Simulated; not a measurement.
# GaPO4 (gallium phosphate): the structure under pressure

The task, for GaPO4 (gallium phosphate): follow the structure under pressure.

Computed with an electronic-structure code (DFT LDA, scalar-relativistic, plane waves, PAW, unless a step's input says otherwise).

**1. The system as given**

It takes space group P3_121 (No. 152, trigonal). Conventional cell: a = 4.899 Å, b = 4.899 Å, c = 11.034 Å, α = 90.00°, β = 90.00°, γ = 120.00°. Ga (site symmetry 2) has 4 O at 1.81 to 1.82 Å as nearest neighbours. Around P (site symmetry 2) lie 4 O at 1.52 to 1.53 Å. O (site symmetry 1) is surrounded by 1 P at 1.53 Å and 1 Ga at 1.81 Å. Around O (site symmetry 1) lie 1 P at 1.52 Å and 1 Ga at 1.82 Å.

As a file:

```
Ga P O
1.0
     4.89900    0.00000    0.00000
    -2.44950    4.24266    0.00000
     0.00000    0.00000   11.03400
Ga P O
3 3 12
Direct
  0.45650 0.00000 0.33333
  0.00000 0.45650 0.66667
  0.54350 0.54350 0.00000
  0.45580 0.00000 0.83333
  0.00000 0.45580 0.16667
  0.54420 0.54420 0.50000
  0.40690 0.31690 0.39280
  0.68310 0.09000 0.72613
  0.91000 0.59310 0.05947
  0.31690 0.40690 0.60720
  0.09000 0.68310 0.27387
  0.59310 0.91000 0.94053
  0.40870 0.27140 0.87230
  0.72860 0.13730 0.20563
  0.86270 0.59130 0.53897
  0.27140 0.40870 0.12770
  0.13730 0.72860 0.79437
  0.59130 0.86270 0.46103
```

The structure rests on an entry of the Crystallography Open Database; cell or positions may have been set otherwise for this series.

**2. Relaxing cell and atoms: GaPO4 (gallium phosphate), no spin**

File input.yaml:

```yaml
crystal:
  lattice:
    - [4.899, 0.0, 0.0]
    - [-2.4495, 4.2426584531, 0.0]
    - [0.0, 0.0, 11.034]
  atoms:
    - { symbol: Ga, position: [0.4565, 0.0, 0.3333333333] }
    - { symbol: Ga, position: [0.0, 0.4565, 0.6666666667] }
    - { symbol: Ga, position: [0.5435, 0.5435, 0.0] }
    - { symbol: P, position: [0.4558, 0.0, 0.8333333333] }
    - { symbol: P, position: [0.0, 0.4558, 0.1666666667] }
    - { symbol: P, position: [0.5442, 0.5442, 0.5] }
    - { symbol: O, position: [0.4069, 0.3169, 0.3928] }
    - { symbol: O, position: [0.6831, 0.09, 0.7261333333] }
    - { symbol: O, position: [0.91, 0.5931, 0.0594666667] }
    - { symbol: O, position: [0.3169, 0.4069, 0.6072] }
    - { symbol: O, position: [0.09, 0.6831, 0.2738666667] }
    - { symbol: O, position: [0.5931, 0.91, 0.9405333333] }
    - { symbol: O, position: [0.4087, 0.2714, 0.8723] }
    - { symbol: O, position: [0.7286, 0.1373, 0.2056333333] }
    - { symbol: O, position: [0.8627, 0.5913, 0.5389666667] }
    - { symbol: O, position: [0.2714, 0.4087, 0.1277] }
    - { symbol: O, position: [0.1373, 0.7286, 0.7943666667] }
    - { symbol: O, position: [0.5913, 0.8627, 0.4610333333] }
scf:
  occupations: { method: fixed }
output:
  forces: true
  stress: true
  eigenvalues: true
  write_density: true
  write_potential: true
  elf: true
  volumetric_format: npy
hamiltonian:
  xc: lda
kpoints:
  mp_grid: { grid: [4, 4, 2] }
basis:
  ecutwfc: 600
relax:
  f_tol: 0.004
  max_steps: 80
  cell: { stress_tol: 0.05 }
```

The run is started by

```console
$ dft run input.yaml --threads 8 --pin off --max-ram 16384MiB --backend cpu --events-out ev --progress --plain --runs-dir out
```

Output:

```text
Warning: RAYON_NUM_THREADS=8 ignored (pool sized by the plan → 8); use --threads N
Engine: dft, aarch64-unknown-linux-gnu
Pseudopotentials: kind: paw
Pseudopotential: Ga, paw, valence charge 13, recommended cutoff 420 eV (normal), Ga.paw
Pseudopotential: P, paw, valence charge 5, recommended cutoff 420 eV (normal), P.paw
Pseudopotential: O, paw, valence charge 6, recommended cutoff 420 eV (normal), O.paw
Functional definition: SPW92
  exchange = slater_x
  correlation = pw_c
Crystal: 18 atoms, lattice volume = 229.339 Å³
Basis set: ecut = 600 eV, 7593 PW (Γ)
Bands: 81, of which v1, the nominal top of the filled ones, is band 63 counted from 1 (62 counted from 0)
Symmetry: 6 space group operations
Space group: P3121 (ITA 152), of the structure as read, at distance tolerance 6.1e-5 Å
k-points: 8 of 32 (time reversal used)
Non-local potential: Ga, projectors of the file, l = 0: 2, l = 1: 2, l = 2: 3, l = 3: 1
Non-local potential: P, projectors of the file, l = 0: 2, l = 1: 2, l = 2: 2
Non-local potential: O, projectors of the file, l = 0: 2, l = 1: 2, l = 2: 1
PAW form: soft (Blöchl's): semilocal exchange-correlation on the pseudo side does not see the compensation charge
PAW frozen core: Ga, regenerated for the run's functional, and the local potential with it (the file was generated under x = pbe(κ = 0.804, μ = 0.2195149727645171), c = pbe(β = 0.06672455060314922))
PAW frozen core: P, regenerated for the run's functional, and the local potential with it (the file was generated under x = pbe(κ = 0.804, μ = 0.2195149727645171), c = pbe(β = 0.06672455060314922))
PAW frozen core: O, regenerated for the run's functional, and the local potential with it (the file was generated under x = pbe(κ = 0.804, μ = 0.2195149727645171), c = pbe(β = 0.06672455060314922))
PAW one-centre angular grid: Ga, 590 points (default); XC on 64 Gauss nodes
PAW one-centre angular grid: P, 110 points (default); XC on 64 Gauss nodes
PAW one-centre angular grid: O, 110 points (default); XC on 64 Gauss nodes
Initial density: superposition of atomic densities (neutral atoms: chi_scale 0, normalization atom), corrected by the library's trained network
Initial wavefunctions: pseudopotential atomic-orbital guess
Functional: x = slater, c = lda
SCF iter   1: F=—  HF=-19970.796004 eV  |F-HF|=—  |Δ(HF+E_count)|=         —  Δρ=1.43e-2  dr2=4.07e-1  ethr=1.77e-3  ⟨swp⟩=5.1  Hψ=2665  notcnv=0  defer=120
preconditioner: auto → Resta (q_TF=auto, 2.469 Å⁻¹)  ε∞=3.5  [insulator: Δε(μ)=4.503 eV  Ē_g=17.494 eV  n_scr=50 (ndim 8)  ℏωp=27.5 eV  f_vac=0.151  ε∞_Penn≈3.5]
SCF iter   2: F=—  HF=-19970.678670 eV  |F-HF|=—  |Δ(HF+E_count)|=   1.17e-1  Δρ=3.88e-3  dr2=1.71e-2  ethr=3.23e-4  ⟨swp⟩=2.8  Hψ=1028  notcnv=0  defer=128
SCF iter   3: F=—  HF=-19970.673601 eV  |F-HF|=—  |Δ(HF+E_count)|=   5.07e-3  Δρ=1.80e-3  dr2=5.40e-3  ethr=1.36e-5  ⟨swp⟩=2.8  Hψ=869  notcnv=0  defer=127
SCF iter   4: F=—  HF=-19970.672015 eV  |F-HF|=—  |Δ(HF+E_count)|=   1.59e-3  Δρ=2.54e-4  dr2=1.27e-4  ethr=4.29e-6  ⟨swp⟩=2.0  Hψ=807  notcnv=0  defer=127
SCF iter   5: F=—  HF=-19970.672066 eV  |F-HF|=—  |Δ(HF+E_count)|=   5.11e-5  Δρ=1.05e-4  dr2=1.84e-5  ethr=1.01e-7  ⟨swp⟩=2.1  Hψ=966  notcnv=0  defer=128
SCF iter   6: F=—  HF=-19970.672149 eV  |F-HF|=—  |Δ(HF+E_count)|=   8.31e-5  Δρ=3.58e-5  dr2=3.02e-6  ethr=1.46e-8  ⟨swp⟩=2.0  Hψ=1099  notcnv=0  defer=124
SCF iter   7: F=—  HF=-19970.672149 eV  |F-HF|=—  |Δ(HF+E_count)|=   2.44e-7  Δρ=8.34e-6  dr2=1.58e-7  ethr=2.40e-9  ⟨swp⟩=2.2  Hψ=972  notcnv=0  defer=123
SCF iter   8: F=-19970.672149 eV  HF=-19970.672149 eV  |F-HF|=1.62e-8  |Δ(HF+E_count)|=   8.65e-8  Δρ=3.85e-6  dr2=2.80e-8  ethr=7.94e-11  ⟨swp⟩=24.5  Hψ=6337  notcnv=0
SCF 1 converged in 8 iterations: F = -19970.672149 eV  dr2 = 2.80e-8
relax step   1: F+E_penalty+E_count = -19970.67214919 eV  Δ(F+E_penalty+E_count) = +0.000e0 eV  max|allowed force component| = 5.700e-1 eV/Å  Δτ_max = 0.0000 Å  P = -0.423 GPa  Ω = 229.339 Å³  (8 SCF iters, dr2 threshold 1.00e-7 eV, accepted)
[... from here on, the SCF cycles and remarks between the steps are left out ...]
relax step   2: F+E_penalty+E_count = -19970.70602458 eV  Δ(F+E_penalty+E_count) = -3.388e-2 eV  max|allowed force component| = 3.354e-1 eV/Å  Δτ_max = 0.0120 Å  P = -0.011 GPa  Ω = 227.103 Å³  energy of the carried Pulay correction = +2.541e-4 eV  (6 SCF iters, dr2 threshold 1.80e-6 eV, accepted)
relax step   3: F+E_penalty+E_count = -19970.72901349 eV  Δ(F+E_penalty+E_count) = -2.299e-2 eV  max|allowed force component| = 1.068e-1 eV/Å  Δτ_max = 0.0246 Å  P = +0.233 GPa  Ω = 223.722 Å³  energy of the carried Pulay correction = +6.465e-4 eV  (6 SCF iters, dr2 threshold 1.80e-6 eV, accepted)
relax step   4: F+E_penalty+E_count = -19970.73700105 eV  Δ(F+E_penalty+E_count) = -7.988e-3 eV  max|allowed force component| = 1.000e-1 eV/Å  Δτ_max = 0.0185 Å  P = +0.576 GPa  Ω = 221.368 Å³  energy of the carried Pulay correction = +9.255e-4 eV  (6 SCF iters, dr2 threshold 7.13e-7 eV, accepted)
relax step   5: F+E_penalty+E_count = -19970.74000321 eV  Δ(F+E_penalty+E_count) = -3.002e-3 eV  max|allowed force component| = 1.217e-2 eV/Å  Δτ_max = 0.0122 Å  P = +0.074 GPa  Ω = 220.790 Å³  energy of the carried Pulay correction = +9.947e-4 eV  (6 SCF iters, dr2 threshold 1.10e-6 eV, accepted)
relax step   6: F+E_penalty+E_count = -19970.74004898 eV  Δ(F+E_penalty+E_count) = -4.577e-5 eV  max|allowed force component| = 2.459e-3 eV/Å  Δτ_max = 0.0017 Å  P = +0.004 GPa  Ω = 220.853 Å³  energy of the carried Pulay correction = +9.871e-4 eV  (6 SCF iters, dr2 threshold 3.79e-8 eV, accepted)
relax step   7: F+E_penalty+E_count = -19970.73909463 eV  Δ(F+E_penalty+E_count) = +9.543e-4 eV  max|allowed force component| = 2.491e-3 eV/Å  Δτ_max = 0.0000 Å  P = +0.004 GPa  Ω = 220.853 Å³  stress off target by 8.65e-3 GPa  SCF on the basis re-selected at this cell (its energy is not comparable with the rows above)  (5 SCF iters)
basis re-selected at this cell: Δ(F+E_penalty+E_count) = +9.543e-4 eV, ΔP = -0.001 GPa vs the last step (what re-selecting the basis moved, of the pressure what is left beyond the Pulay correction that the steps carried, after the strain that the cell walked since its last selection, with what the two solves' SCF thresholds leave and, on support functions, any second-order correction that the steps lacked; it is no measure of the basis error at this ecutwfc). This SCF's stress stands 8.65e-3 GPa from its target on what of the cell is left free (relax.cell.stress_tol is 5.00e-2 GPa) and its largest allowed force component is 2.49e-3 eV/Å (relax.f_tol is 4.00e-3 eV/Å): within both
SCF converged after 5 iterations
Free energy (F): -19970.739095 eV
Harris-Foulkes:  -19970.739095 eV  (|F-HF|=2.91e-11)
Internal energy: -19970.739095 eV  (E = F + TS)
E sigma→0 (E₀):  -19970.739095 eV
Fermi energy:    3.416552 eV
--- Per-component energies (eV) ---
  E_band       = -605.539851
  E_kinetic    = 2699.835716
  E_local      = -12277.481164  (includes V_loc(G=0)·N_el)
  E_nonlocal   = 2007.287992
  E_hartree    = 5103.678543
  E_xc         = -1257.318344
  E_vxc        = -1475.135924  (∫ρ·V_xc dr)
  E_paw        = -9162.338360  (= ΣΔE_a)
  E_vpaw       = -1767.411601  (= ΣTr[D̂ρ^β])
  E_aug_tail   = 0.007520  (compensation charges beyond the density's cutoff)
  E_ewald      = -7091.111550
  E_core_change = 6.700552  (= ΣΔE_core)
  E_smearing   = -0.000000  (= −TS)
  E_closure    = -0.000000  (closes the sum)
  Σ components = -19970.739095   (vs F -19970.739095, Δ=0.00e0)
--- Forces (eV/Å), atoms counted from 1 ---
  atom   1  Ga     0.00154563     0.00000000    -0.00000000
  atom   2  Ga    -0.00077282     0.00133856     0.00000000
  atom   3  Ga    -0.00077282    -0.00133856    -0.00000000
  atom   4  P     -0.00226745    -0.00000000    -0.00000000
  atom   5  P      0.00113372    -0.00196367     0.00000000
  atom   6  P      0.00113372     0.00196367     0.00000000
  atom   7  O     -0.00243200    -0.00006824    -0.00183719
  atom   8  O      0.00127510    -0.00207205    -0.00183719
  atom   9  O      0.00115690     0.00214030    -0.00183719
  atom  10  O      0.00115690    -0.00214030     0.00183719
  atom  11  O     -0.00243200     0.00006824     0.00183719
  atom  12  O      0.00127510     0.00207205     0.00183719
  atom  13  O      0.00050985    -0.00249102    -0.00149913
  atom  14  O      0.00190236     0.00168705    -0.00149913
  atom  15  O     -0.00241221     0.00080397    -0.00149913
  atom  16  O     -0.00241221    -0.00080397     0.00149913
  atom  17  O      0.00050985     0.00249102     0.00149913
  atom  18  O      0.00190236    -0.00168705     0.00149913
  max |Σ_I F_I| component: 2.93e-17 eV/Å
--- Stress (GPa, compression-positive) ---
        0.008646      -0.000000      -0.000000
       -0.000000       0.008646      -0.000000
       -0.000000      -0.000000      -0.006403
  P = ⅓ Tr σ = 0.0036 GPa (0.036 kbar)
--- Band table (eV; the first three rows and the last of 8) ---
  k-point 0: bands = ["-16.8638", "-16.6293", "-16.6293", "-14.3944", "-14.3944", "-14.1540", "-14.0962", "-14.0962", "-14.0647", "-14.0334", "-14.0334", "-13.9597", "-9.2703", "-9.2703", "-9.1088", "-9.0951", "-9.0951", "-9.0714", "-9.0699", "-9.0699", "-9.0580", "-9.0565", "-9.0565", "-9.0019", "-8.9985", "-8.9552", "-8.9552", "-5.8906", "-4.7602", "-4.7602", "-2.8471", "-2.8471", "-2.2559", "-1.9881", "-1.9881", "-1.7233", "-1.7233", "-1.6757", "-1.4010", "0.4100", "0.4100", "0.6088", "0.6088", "0.6773", "1.0238", "1.0347", "1.3339", "1.3339", "1.7154", "1.7154", "1.8819", "2.1308", "2.2126", "2.2126", "2.3359", "2.4037", "2.4037", "2.4690", "2.8963", "2.8963", "3.2087", "3.3291", "3.3291", "8.1714", "9.9255", "9.9255", "11.9223", "11.9223", "12.2659", "12.6804", "12.6804", "13.0524", "13.0524", "13.7950", "14.0953", "14.3701", "14.3701", "14.4024", "14.5308", "14.5308", "14.7607"]
[... 3 lines left out ...]
--- Relaxed structure (6 steps of the walk, 6 accepted, 1 SCFs on fresh bases) ---
  F+E_penalty+E_count = -19970.73909463 eV   max|allowed force component| = 2.491e-3 eV/Å   (the final SCF, on the basis selected at the relaxed cell)
  cell:  # Å, volume = 220.8534 Å³
    - [4.82672686186426, 1.607560098594762e-34, 4.115361096602708e-18]
    - [-2.41336343093213, 4.180068079503192, -1.747353967857875e-18]
    - [9.269012929195377e-18, 8.070749805691504e-19, 10.946316988806261]
  atoms:
    - { symbol: Ga, position: [0.45216460627859995, -9.654029234481717e-20, 0.3333333333333333] }
    - { symbol: Ga, position: [5.4166557794879126e-17, 0.45216460627860006, 0.6666666666666666] }
    - { symbol: Ga, position: [0.5478353937214001, 0.5478353937214001, -4.8249539665221194e-20] }
    - { symbol: P, position: [0.450855942151842, -9.654029234481716e-20, 0.8333333333333334] }
    - { symbol: P, position: [-3.3614835909467574e-19, 0.450855942151842, 0.16666666666666666] }
    - { symbol: P, position: [0.5491440578481581, 0.5491440578481582, 0.5] }
    - { symbol: O, position: [0.4068258757978722, 0.3259027220696519, 0.38972566851408447] }
    - { symbol: O, position: [0.6740972779303483, 0.08092315372822045, 0.7230590018474178] }
    - { symbol: O, position: [0.9190768462717798, 0.5931741242021277, 0.056392335180751145] }
    - { symbol: O, position: [0.3259027220696519, 0.40682587579787227, 0.6102743314859156] }
    - { symbol: O, position: [0.0809231537282204, 0.6740972779303482, 0.2769409981525822] }
    - { symbol: O, position: [0.5931741242021277, 0.9190768462717797, 0.9436076648192487] }
    - { symbol: O, position: [0.4037483480519681, 0.2802806676810331, 0.8695264570472381] }
    - { symbol: O, position: [0.719719332318967, 0.12346768037093489, 0.20285979038057145] }
    - { symbol: O, position: [0.8765323196290651, 0.5962516519480321, 0.5361931237139046] }
    - { symbol: O, position: [0.28028066768103316, 0.40374834805196813, 0.13047354295276198] }
    - { symbol: O, position: [0.12346768037093489, 0.7197193323189669, 0.7971402096194286] }
    - { symbol: O, position: [0.5962516519480321, 0.8765323196290652, 0.4638068762860954] }
```

It took 28 s on 8 threads of Arm Neoverse V2, shared host; peak memory 1.2 GiB.

Step by step:

| step | E - E(step 1) (eV/cell) | largest force component (eV/Å) | pressure (GPa) | volume (Å³) |
| --- | --- | --- | --- | --- |
| 1 | 0.0000 | 0.5700 | -0.42 | 229.34 |
| 2 | -0.0339 | 0.3354 | -0.01 | 227.10 |
| 3 | -0.0569 | 0.1068 | 0.23 | 223.72 |
| 4 | -0.0649 | 0.1000 | 0.58 | 221.37 |
| 5 | -0.0679 | 0.0122 | 0.07 | 220.79 |
| 6 | -0.0679 | 0.0025 | 0.00 | 220.85 |
| 7 | -0.0669 | 0.0025 | 0.00 | 220.85 |

Step 1 is the start. Step 7 repeats the geometry before it on a plane-wave basis chosen anew for that cell, so its energy need not be comparable with the rows above.

|  | before | after | change |
| --- | --- | --- | --- |
| a (Å) | 4.899 | 4.827 | -1.5 % |
| b (Å) | 4.899 | 4.827 | -1.5 % |
| c (Å) | 11.034 | 10.946 | -0.8 % |
| volume (Å³/atom) | 12.74 | 12.27 | -3.7 % |
| shortest distance (Å) | 1.521 | 1.532 | +0.7 % |
| space group (0.01 Å) | P3_121 | P3_121 | same |

Forces and stress were held to the start's 6 operations: a distortion of lower symmetry was not tested.

Density in a lattice plane of the grid's cell (edges 4.83 and 10.95 Å, at 0.451 of the third edge), which holds Ga and P.

Ten even steps from ' ' (0.02 e/Å³) to '@' (33.80 e/Å³):
```
                    
                    
                    
                    
                    
==                  
@@..              ..
      ....          
                    
                    
                    
                    
                    
                    
                    
                    
      ..            
      ..            
                    
          ::        
```
Columns run along the first of these edges and rows up along the second, over one cell in 10 and 20 even steps from the bottom left corner. Atoms in the plane (fractional): Ga at (0.00, 0.67), P at (1.00, 0.17).

ELF in the same plane.

Values, 12 rows by 6 columns:
```
0.01 0.01 0.23 0.47 0.23 0.02
0.33 0.06 0.42 0.80 0.33 0.04
0.19 0.11 0.02 0.04 0.02 0.09
0.17 0.23 0.82 0.66 0.03 0.19
0.18 0.53 0.61 0.67 0.37 0.69
0.33 0.07 0.38 0.07 0.61 0.80
0.01 0.04 0.61 0.81 0.31 0.04
0.47 0.05 0.55 0.80 0.20 0.11
0.56 0.18 0.10 0.02 0.02 0.20
0.00 0.80 0.81 0.53 0.05 0.32
0.56 0.60 0.79 0.23 0.34 0.76
0.48 0.04 0.17 0.04 0.19 0.75
```
Columns run along the first of these edges and rows up along the second, over one cell in 6 and 12 even steps from the bottom left corner. Atoms in the plane (fractional): Ga at (0.00, 0.67), P at (1.00, 0.17).

Both are smooth fields of the valence electrons: close to the nuclei they are not physical.

Maxima of ELF outside the ion cores: 0.88 beside O, off the lines to its neighbours, 0.6 Å from O; 0.85 on the O–P line, 0.7 Å from O.

[end of part 1 of 4]
